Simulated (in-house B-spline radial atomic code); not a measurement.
**Ge: a fraction of an electron removed from 4p, part 1 of 2**

Aim: the energy of Ge as a fraction of an electron is removed from 4p, to see how far it bends away from a straight line.

The numbers are computed with in-house B-spline radial atomic code version 1 (non-relativistic r2SCAN, spin-polarised, spherical fractional occupations, point nucleus, basis-set limit), except any that are marked as measured or tabulated.

**What was measured.**

From NIST Atomic Spectra Database: ionisation energy of Ge 7.89944 eV.

How close the calculation comes is told below.

## Step 1: Starting point

* element: germanium (Z = 32)
* charge: 0
* electrons: 32
* configuration: [Ar] 3d10 4s2 4p2
* Hamiltonian: non-relativistic
* nucleus: point

The outer shells:

[Ar] 3d10 4s2 4p2
```
[Ar] core
3d [↑↓][↑↓][↑↓][↑↓][↑↓]
4s [↑↓]
4p [↑ ][↑ ][  ]
```

Where spins are not typed, each open shell is filled with up spins first.

## Step 2: The start, at fraction 0

Settings, as recorded:

```ini
Z = 32
electrons = 32.0
configuration = [Ar] 3d10 4s2 4p2
hamiltonian = nr
method = r2scan
spin_polarised = True
```

The program writes no log. Results of the run, from its result record (rounded, main fields):

```text
{
  "status": "converged",
  "scf [iteration, energy, orbital gradient]": [
    [1, -2076.94414214, 0.0583],
    [2, -2076.94848947, 0.00257],
    [3, -2076.94868894, 0.00113],
    [4, -2076.94870273, 0.000388],
    [5, -2076.94870313, 0.00022],
    [6, -2076.94870425, 0.000111],
    [7, -2076.94870454, 9.23e-06],
    [8, -2076.94870455, 1.68e-06],
    [9, -2076.94870455, 3.04e-07]
  ],
  "energy [hartree]": {"total": -2076.94870455, "kinetic": 2075.60972953, "nuclear": -4970.40428097, "coulomb": 896.832015632, "xc": -78.9861687356},
  "orbitals [hartree, bohr; first row names the columns]": [
    ["name", "occ", "eps", "<r>", "<r^2>", "<1/r>", "r_max", "density_at_nucleus", "spin_orbit_zeta"],
    ["1s up", 1.0, -398.10926, 0.047865, 0.0030698, 31.499, 0.031589, 10109.0, "-"],
    ["1s down", 1.0, -398.10611, 0.047865, 0.0030698, 31.499, 0.031589, 10109.0, "-"],
    ["2s up", 1.0, -49.565829, 0.21359, 0.053751, 6.9356, 0.17934, 975.8, "-"],
    ["2s down", 1.0, -49.56598, 0.21358, 0.05375, 6.9354, 0.17935, 975.73, "-"],
    ["2p up", 3.0, -44.051899, 0.18526, 0.041988, 6.8909, 0.14276, "-", 0.75037],
    ["2p down", 3.0, -44.049936, 0.18526, 0.04199, 6.8907, 0.14277, "-", 0.75029],
    ["3s up", 1.0, -6.1656357, 0.6338, 0.46307, 2.2354, 0.5508, 147.35, "-"],
    ["3s down", 1.0, -6.1634693, 0.6339, 0.46315, 2.2347, 0.55092, 147.23, "-"],
    ["3p up", 3.0, -4.316379, 0.6512, 0.49879, 2.1083, 0.54715, "-", 0.099445],
    ["3p down", 3.0, -4.3136637, 0.65109, 0.49841, 2.1081, 0.54729, "-", 0.099405],
    ["3d up", 5.0, -1.129711, 0.73363, 0.69135, 1.784, 0.50533, "-", 0.0084271],
    ["3d down", 5.0, -1.1241296, 0.72878, 0.67862, 1.7897, 0.50525, "-", 0.0084717],
    ["4s up", 1.0, -0.45976371, 2.1826, 5.5042, 0.59685, 1.7957, 11.068, "-"],
    ["4s down", 1.0, -0.38721574, 2.1438, 5.3162, 0.61048, 1.7695, 11.821, "-"],
    ["4p up", 2.0, -0.17273256, 2.8186, 9.3609, 0.45852, 2.2238, "-", 0.0044188]
  ],
  "sum_r [bohr^k]": {"-1": 155.3251, "1": 24.08462, "2": 40.67558},
  "density_at_nucleus [bohr^-3]": 22487.24,
  "spin_density_at_nucleus [bohr^-3]": -0.678905,
  "mass_velocity [hartree]": -81.24948,
  "darwin [hartree]": 60.1917
}
```

Run time: 0.25 s. Hardware: 1 thread, shared host.

Meta-GGA runs start from a PBE run whose iterations are not counted.

## Step 3: 0.1 electron removed from 4p

Settings, as recorded:

```ini
Z = 32
electrons = 31.9
configuration = [Ar] 3d10 4s2 4p1.9
hamiltonian = nr
method = r2scan
spin_polarised = True
```

Result record:

```text
{
  "status": "converged",
  "scf [iteration, energy, orbital gradient]": [
    [1, -2076.92566247, 0.0583],
    [2, -2076.93000287, 0.00257],
    [3, -2076.93019826, 0.00112],
    [4, -2076.93021161, 0.000389],
    [5, -2076.93021204, 0.000214],
    [6, -2076.93021306, 0.000113],
    [7, -2076.93021337, 9.16e-06],
    [8, -2076.93021337, 1.67e-06],
    [9, -2076.93021337, 3.14e-07]
  ],
  "energy [hartree]": {"total": -2076.93021337, "kinetic": 2075.59251714, "nuclear": -4969.42123535, "coulomb": 895.860933541, "xc": -78.9624286984},
  "orbitals [hartree, bohr; first row names the columns]": [
    ["name", "occ", "eps", "<r>"],
    ["1s up", 1.0, -398.14007, 0.047865],
    ["1s down", 1.0, -398.13699, 0.047865],
    ["2s up", 1.0, -49.596527, 0.21359],
    ["2s down", 1.0, -49.596674, 0.21358],
    ["2p up", 3.0, -44.082584, 0.18526],
    ["2p down", 3.0, -44.080668, 0.18526],
    ["3s up", 1.0, -6.1962759, 0.6338],
    ["3s down", 1.0, -6.1941613, 0.6339],
    ["3p up", 3.0, -4.3470145, 0.6512],
    ["3p down", 3.0, -4.3443626, 0.65109],
    ["3d up", 5.0, -1.160272, 0.73346],
    ["3d down", 5.0, -1.1548197, 0.72874],
    ["4s up", 1.0, -0.48694648, 2.173],
    ["4s down", 1.0, -0.41621239, 2.1356],
    ["4p up", 1.9, -0.19717296, 2.7825]
  ],
  "sum_r [bohr^k]": {"-1": 155.2944, "1": 23.7154, "2": 39.12841},
  "energy_minus_base [hartree]": 0.018491171
}
```

It took 0.25 s on 1 thread, shared host.

energy_minus_base is the energy less that of the reference run.

## Step 4: 0.23 electron removed from 4p

Settings, as recorded:

```ini
Z = 32
electrons = 31.77
configuration = [Ar] 3d10 4s2 4p1.77
hamiltonian = nr
method = r2scan
spin_polarised = True
```

Result record:

```text
{
  "status": "converged",
  "scf [iteration, energy, orbital gradient]": [
    [1, -2076.89794089, 0.0583],
    [2, -2076.90227256, 0.00256],
    [3, -2076.90246333, 0.00112],
    [4, -2076.90247617, 0.00039],
    [5, -2076.90247663, 0.000207],
    [6, -2076.90247755, 0.000116],
    [7, -2076.90247787, 9.06e-06],
    [8, -2076.90247787, 1.67e-06],
    [9, -2076.90247787, 3.29e-07],
    [10, -2076.90247787, 6.91e-08]
  ],
  "energy [hartree]": {"total": -2076.90247787, "kinetic": 2075.56652126, "nuclear": -4968.10256302, "coulomb": 894.564277669, "xc": -78.9307137879},
  "orbitals [hartree, bohr; first row names the columns]": [
    ["name", "occ", "eps", "<r>"],
    ["1s up", 1.0, -398.18139, 0.047865],
    ["1s down", 1.0, -398.17842, 0.047865],
    ["2s up", 1.0, -49.637674, 0.21358],
    ["2s down", 1.0, -49.637815, 0.21358],
    ["2p up", 3.0, -44.123714, 0.18526],
    ["2p down", 3.0, -44.121867, 0.18526],
    ["3s up", 1.0, -6.2373339, 0.63381],
    ["3s down", 1.0, -6.2352949, 0.6339],
    ["3p up", 3.0, -4.3880651, 0.65119],
    ["3p down", 3.0, -4.3855057, 0.6511],
    ["3d up", 5.0, -1.2012091, 0.73322],
    ["3d down", 5.0, -1.1959447, 0.72868],
    ["4s up", 1.0, -0.52304056, 2.1603],
    ["4s down", 1.0, -0.45490998, 2.1248],
    ["4p up", 1.77, -0.22965573, 2.7385]
  ],
  "sum_r [bohr^k]": {"-1": 155.2532, "1": 23.25074, "2": 37.24753},
  "energy_minus_base [hartree]": 0.0462266723
}
```

It took 0.26 s on 1 thread, shared host.

## Step 5: 0.25 electron removed from 4p

Settings, as recorded:

```ini
Z = 32
electrons = 31.75
configuration = [Ar] 3d10 4s2 4p1.75
hamiltonian = nr
method = r2scan
spin_polarised = True
```

Result record:

```text
{
  "status": "converged",
  "scf [iteration, energy, orbital gradient]": [
    [1, -2076.89329922, 0.0583],
    [2, -2076.89762957, 0.00256],
    [3, -2076.89781968, 0.00112],
    [4, -2076.89783245, 0.00039],
    [5, -2076.89783291, 0.000206],
    [6, -2076.89783382, 0.000116],
    [7, -2076.89783414, 9.05e-06],
    [8, -2076.89783414, 1.68e-06],
    [9, -2076.89783414, 3.31e-07],
    [10, -2076.89783414, 6.81e-08]
  ],
  "energy [hartree]": {"total": -2076.89783414, "kinetic": 2075.56215435, "nuclear": -4967.8957423, "coulomb": 894.361509981, "xc": -78.9257561746},
  "orbitals [hartree, bohr; first row names the columns]": [
    ["name", "occ", "eps", "<r>"],
    ["1s up", 1.0, -398.18787, 0.047865],
    ["1s down", 1.0, -398.18491, 0.047865],
    ["2s up", 1.0, -49.644124, 0.21358],
    ["2s down", 1.0, -49.644265, 0.21358],
    ["2p up", 3.0, -44.130162, 0.18526],
    ["2p down", 3.0, -44.128326, 0.18526],
    ["3s up", 1.0, -6.2437691, 0.63381],
    ["3s down", 1.0, -6.2417426, 0.6339],
    ["3p up", 3.0, -4.3944989, 0.65119],
    ["3p down", 3.0, -4.3919548, 0.6511],
    ["3d up", 5.0, -1.2076239, 0.73318],
    ["3d down", 5.0, -1.2023903, 0.72867],
    ["4s up", 1.0, -0.52866495, 2.1584],
    ["4s down", 1.0, -0.46095973, 2.1231],
    ["4p up", 1.75, -0.23472034, 2.732]
  ],
  "sum_r [bohr^k]": {"-1": 155.2467, "1": 23.18067, "2": 36.96998},
  "energy_minus_base [hartree]": 0.0508704035
}
```

Run time: 0.26 s. Hardware: 1 thread, shared host.

## Step 6: 0.42 electron removed from 4p

Settings, as recorded:

```ini
Z = 32
electrons = 31.58
configuration = [Ar] 3d10 4s2 4p1.58
hamiltonian = nr
method = r2scan
spin_polarised = True
```

Result record:

```text
{
  "status": "converged",
  "scf [iteration, energy, orbital gradient]": [
    [1, -2076.84971371, 0.0583],
    [2, -2076.85403312, 0.00255],
    [3, -2076.85421809, 0.00111],
    [4, -2076.85423026, 0.000392],
    [5, -2076.85423076, 0.000198],
    [6, -2076.85423154, 0.000119],
    [7, -2076.85423188, 8.91e-06],
    [8, -2076.85423188, 1.77e-06],
    [9, -2076.85423188, 3.51e-07],
    [10, -2076.85423188, 6.03e-08]
  ],
  "energy [hartree]": {"total": -2076.85423188, "kinetic": 2075.52099371, "nuclear": -4966.09681728, "coulomb": 892.604452712, "xc": -78.8828610194},
  "orbitals [hartree, bohr; first row names the columns]": [
    ["name", "occ", "eps", "<r>"],
    ["1s up", 1.0, -398.24422, 0.047865],
    ["1s down", 1.0, -398.24144, 0.047865],
    ["2s up", 1.0, -49.700192, 0.21358],
    ["2s down", 1.0, -49.700325, 0.21358],
    ["2p up", 3.0, -44.186207, 0.18526],
    ["2p down", 3.0, -44.184476, 0.18526],
    ["3s up", 1.0, -6.2996928, 0.63381],
    ["3s down", 1.0, -6.2977818, 0.6339],
    ["3p up", 3.0, -4.4504097, 0.65119],
    ["3p down", 3.0, -4.4480069, 0.6511],
    ["3d up", 5.0, -1.2633534, 0.7328],
    ["3d down", 5.0, -1.2584048, 0.72857],
    ["4s up", 1.0, -0.57718716, 2.1415],
    ["4s down", 1.0, -0.51336858, 2.1086],
    ["4p up", 1.58, -0.27844396, 2.6792]
  ],
  "sum_r [bohr^k]": {"-1": 155.1905, "1": 22.59906, "2": 34.72355},
  "energy_minus_base [hartree]": 0.094472667
}
```

Run time: 0.26 s. Hardware: 1 thread, shared host.

## Step 7: 0.5 electron removed from 4p

Settings, as recorded:

```ini
Z = 32
electrons = 31.5
configuration = [Ar] 3d10 4s2 4p1.5
hamiltonian = nr
method = r2scan
spin_polarised = True
```

Result record:

```text
{
  "status": "converged",
  "scf [iteration, energy, orbital gradient]": [
    [1, -2076.82660851, 0.0583],
    [2, -2076.8309229, 0.00255],
    [3, -2076.83110571, 0.00111],
    [4, -2076.83111762, 0.000392],
    [5, -2076.83111813, 0.000194],
    [6, -2076.83111886, 0.00012],
    [7, -2076.8311192, 8.85e-06],
    [8, -2076.8311192, 1.82e-06],
    [9, -2076.8311192, 3.59e-07],
    [10, -2076.8311192, 5.74e-08]
  ],
  "energy [hartree]": {"total": -2076.8311192, "kinetic": 2075.49908517, "nuclear": -4965.2256641, "coulomb": 891.75771175, "xc": -78.8622520208},
  "orbitals [hartree, bohr; first row names the columns]": [
    ["name", "occ", "eps", "<r>"],
    ["1s up", 1.0, -398.27151, 0.047865],
    ["1s down", 1.0, -398.26881, 0.047865],
    ["2s up", 1.0, -49.727321, 0.21358],
    ["2s down", 1.0, -49.72745, 0.21358],
    ["2p up", 3.0, -44.213325, 0.18526],
    ["2p down", 3.0, -44.211648, 0.18526],
    ["3s up", 1.0, -6.3267433, 0.63382],
    ["3s down", 1.0, -6.3248926, 0.6339],
    ["3p up", 3.0, -4.4774529, 0.65119],
    ["3p down", 3.0, -4.4751239, 0.6511],
    ["3d up", 5.0, -1.2902995, 0.7326],
    ["3d down", 5.0, -1.285499, 0.72851],
    ["4s up", 1.0, -0.60043746, 2.1335],
    ["4s down", 1.0, -0.53861801, 2.1017],
    ["4p up", 1.5, -0.29941294, 2.6557]
  ],
  "sum_r [bohr^k]": {"-1": 155.1633, "1": 22.3334, "2": 33.72989},
  "energy_minus_base [hartree]": 0.117585343
}
```

It took 0.28 s on 1 thread, shared host.

(Continued in part 2 of 2.)
